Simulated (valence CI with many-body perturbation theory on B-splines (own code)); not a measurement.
# Levels and ionisation energy of Po⁴⁴⁺

What does CI with core correlation give for the spectrum of Po⁴⁴⁺? Levels and ionisation energy come from one run, set against NIST.

Method: configuration interaction of the valence electrons, many-body perturbation theory for a frozen closed Dirac-Fock core, no-pair Dirac Hamiltonian, B-spline basis. Code: an in-house CI+MBPT code version 3.

## (1) The atom as given

| Item | Value |
| --- | --- |
| element | polonium (Z = 84, A = 209) |
| charge | +44 |
| frozen core | [Kr] |
| start configuration of the valence electrons | 4d4 |
| nuclear rms radius | 5.5628 fm |

## (2) The run

The run's settings:

```ini
atom Po  Z=84  mass_number=209  rms_radius_fm=5.5628
core [Kr]
valence 4d4
avg = 1
basis = L
breit = 1
cap = 40000
capref = 1200
cscale = 1
de = 0.0
dress = 0
eps = 2e-08
h = 0.27
hh = 1
l2 = 3
lcore = 6
maxit = 60
n2 = 5
natural = 1
nlev = 60
nno = [6, 6, 7, 6, 4, 3, 1]
nroot = 26
nsp = [3, 3, 3, 2, 1, 0, 0]
pt2 = 1
qed = 1
rpa = 1
s1 = 1
s2 = 1
s3 = 1
screen = 1
tol = 2e-05
```

Command:

```
python run_cv.py task.json out
```

task.json holds these settings.

Standard output:

```text
rmax 3.3 intervals 57 orbitals 81 references ['4d4', '4d3 4f', '4d2 4f2', '4d3 5s', '4d3 5p'] scf 4
2J=3 par=0 roots 2 ref 38 generators 4 cand 4555/11505 P 1260/3184 nnz 2.9e+06 it 5
2J=3 par=0 roots 2 ref 38 generators 8 cand 6090/15285 P 1824/4712 nnz 5.7e+06 it 4
   second order: generators 10 cand 6936/17362 e2 -0.00002 -0.00001
reference levels 697, estimated 34, window 1266426 1/cm; series limit 11693885, core excitation 1583033
2J=0 par=0 roots 5 ref 26 generators 9 cand 13799/34144 P 3219/6421 nnz 7.1e+06 it 4
2J=0 par=0 roots 5 ref 26 generators 11 cand 11795/30249 P 4267/9246 nnz 1.1e+07 it 5
   second order: generators 13 cand 12178/31966 e2 -0.00004 -0.00001
2J=2 par=0 roots 4 ref 44 generators 7 cand 15090/100280 P 1485/7993 nnz 1.5e+07 it 5
2J=2 par=0 roots 4 ref 44 generators 10 cand 14061/94829 P 3413/17946 nnz 6.1e+07 it 5
   second order: generators 11 cand 15067/107478 e2 -0.00007 -0.00004
2J=8 par=0 roots 7 ref 85 generators 9 cand 15437/188343 P 920/7984 nnz 1.5e+07 it 4
2J=8 par=0 roots 7 ref 85 generators 12 cand 14813/182942 P 2985/24963 nnz 1.3e+08 it 5
   second order: generators 15 cand 15790/216558 e2 -0.00021 -0.00011
2J=4 par=0 roots 8 ref 78 generators 11 cand 15459/152242 P 1051/7996 nnz 1.4e+07 it 5
2J=4 par=0 roots 8 ref 78 generators 12 cand 14730/146821 P 3561/25809 nnz 1.3e+08 it 7
   second order: generators 15 cand 15244/164507 e2 -0.00012 -0.00005
2J=6 par=0 roots 6 ref 77 generators 7 cand 15460/181149 P 891/7997 nnz 1.6e+07 it 5
2J=6 par=0 roots 6 ref 77 generators 10 cand 14856/175726 P 2864/24269 nnz 1.2e+08 it 7
   second order: generators 12 cand 15925/204603 e2 -0.00017 -0.00011
2J=10 par=0 roots 2 ref 63 generators 3 cand 12080/148900 P 928/7980 nnz 1.7e+07 it 4
2J=10 par=0 roots 2 ref 63 generators 7 cand 14542/169159 P 2751/22746 nnz 1.2e+08 it 5
   second order: generators 8 cand 12719/154393 e2 -0.00008 -0.00007
2J=12 par=0 roots 2 ref 54 generators 2 cand 3842/23850 P 1187/7992 nnz 1.7e+07 it 4
2J=12 par=0 roots 2 ref 54 generators 7 cand 13747/142720 P 2895/19320 nnz 8.4e+07 it 5
   second order: generators 9 cand 15081/179422 e2 -0.00006 -0.00006
left out: unestimated 2158644, estimated 2052115596, shifts from estimates -47 to 61
```

Wall time 2.3 min (1 thread of Arm Neoverse V1, shared host); peak memory 1.2 GiB.

In the log, the blocks before «reference levels» are the next ion; each later block is one J and parity (par 1 is odd): roots sought, reference size, generators, candidates and the variational space P (configurations/state functions), Hamiltonian entries, Davidson iterations; e2 is the second-order remainder in hartree. Σ1, Σ2 and Σ3 are the one-, two- and three-electron terms by which the core's correlation enters. In the settings nsp and nno count spectroscopic and correlating orbitals by l, and s1, s2, s3 switch or scale the Σ terms.

## (3) Energy levels

Levels from the run's result record, above the lowest; ° marks odd parity; each level is named by its leading configuration and LS term. The first 24 of 33 are listed.

| # | level | configuration weight | term weight | energy (cm⁻¹) | g |
| --- | --- | --- | --- | --- | --- |
| 0 | 4d4 ³P0 | 1.00 | 0.60 | 0.0 | - |
| 1 | 4d4 ⁵D1 | 1.00 | 0.57 | 255253 | 1.495 |
| 2 | 4d4 ³F4 | 1.00 | 0.28 | 303296 | 1.062 |
| 3 | 4d4 ⁵D2 | 1.00 | 0.31 | 312195 | 1.197 |
| 4 | 4d4 ³F3 | 1.00 | 0.30 | 324177 | 1.113 |
| 5 | 4d4 ⁵D0 | 1.00 | 0.67 | 544057 | - |
| 6 | 4d4 ⁵D2 | 1.00 | 0.55 | 545130 | 1.299 |
| 7 | 4d4 ³H4 | 1.00 | 0.40 | 557372 | 1.144 |
| 8 | 4d4 ⁵D3 | 1.00 | 0.49 | 562001 | 1.185 |
| 9 | 4d4 ³H5 | 1.00 | 0.66 | 579372 | 1.084 |
| 10 | 4d4 ¹I6 | 1.00 | 0.54 | 593085 | 1.071 |
| 11 | 4d4 ³D1 | 1.00 | 0.43 | 594913 | 1.061 |
| 12 | 4d4 ³F3 | 1.00 | 0.45 | 607173 | 1.062 |
| 13 | 4d4 ³G4 | 1.00 | 0.53 | 611545 | 1.033 |
| 14 | 4d4 ³F2 | 1.00 | 0.34 | 616311 | 1.074 |
| 15 | 4d4 ³F2 | 1.00 | 0.52 | 663012 | 0.976 |
| 16 | 4d4 ³F4 | 1.00 | 0.65 | 680688 | 1.181 |
| 17 | 4d4 ¹D2 | 1.00 | 0.45 | 726292 | 1.108 |
| 18 | 4d4 ³P0 | 0.99 | 0.52 | 786171 | - |
| 19 | 4d4 ⁵D4 | 1.00 | 0.40 | 847256 | 1.173 |
| 20 | 4d4 ³F3 | 1.00 | 0.41 | 850943 | 1.211 |
| 21 | 4d4 ³D1 | 1.00 | 0.47 | 869481 | 1.021 |
| 22 | 4d4 ³G5 | 1.00 | 0.66 | 876622 | 1.138 |
| 23 | 4d4 ³H6 | 1.00 | 0.54 | 880819 | 1.084 |

## (4) What each term adds

The same run repeats the diagonalisation with simpler Hamiltonians; each column adds a term to the one before, and the last is the full result. Excitation energies in cm⁻¹:

| level | valence CI alone | + Σ1 | + Σ2 | + Σ3 | + Breit | full, with QED |
| --- | --- | --- | --- | --- | --- | --- |
| 4d4 ⁵D1 | 257545 | 258606 | 259219 | 259936 | 254517 | 255253 |
| 4d4 ³F4 | 311394 | 312482 | 310001 | 309722 | 302558 | 303296 |
| 4d4 ⁵D2 | 318122 | 319237 | 317641 | 317745 | 311434 | 312195 |
| 4d4 ³F3 | 331772 | 332885 | 330172 | 329834 | 323424 | 324177 |
| 4d4 ⁵D0 | 549186 | 551298 | 553094 | 553080 | 542589 | 544057 |
| 4d4 ⁵D2 | 551482 | 553571 | 553844 | 554463 | 543680 | 545130 |
| 4d4 ³H4 | 566542 | 568680 | 567746 | 568172 | 555895 | 557372 |
| 4d4 ⁵D3 | 570993 | 573127 | 571979 | 572095 | 560526 | 562001 |
| ionisation energy (eV) | 2278.30 | 2281.23 | 2283.82 | 2283.81 | 2282.00 | 2282.15 |

## (5) Summary of results

```
                                  quantity              computed                            tabulated
                              lowest level               4d4 ³P0                              4d4 ⁵D0
                          first excitation  4d4 ⁵D1, 255253 cm⁻¹                                    -
      ionisation energy, to 4d3 ⁴F J = 3/2             2282.1 eV  2281 ± 4 eV (tabulated theoretical)
no level missing from the run's list below          1266423 cm⁻¹                                    -
```

The ionisation energy is 1.1 eV (0.05 %) above the NIST entry, whose uncertainty is 4 eV. Of the added terms Σ1 moves the ionisation energy most, by +2.93 eV. The lowest level is 100 % 4d4, but only 60 % ³P beside 25 % ⁵D, so its LS name says little. Cautions: the list stops below the first excitations out of the core; by estimate large intervals hold to a few tenths of a per cent, small ones and the rates on them less well; only levels of one parity were solved.
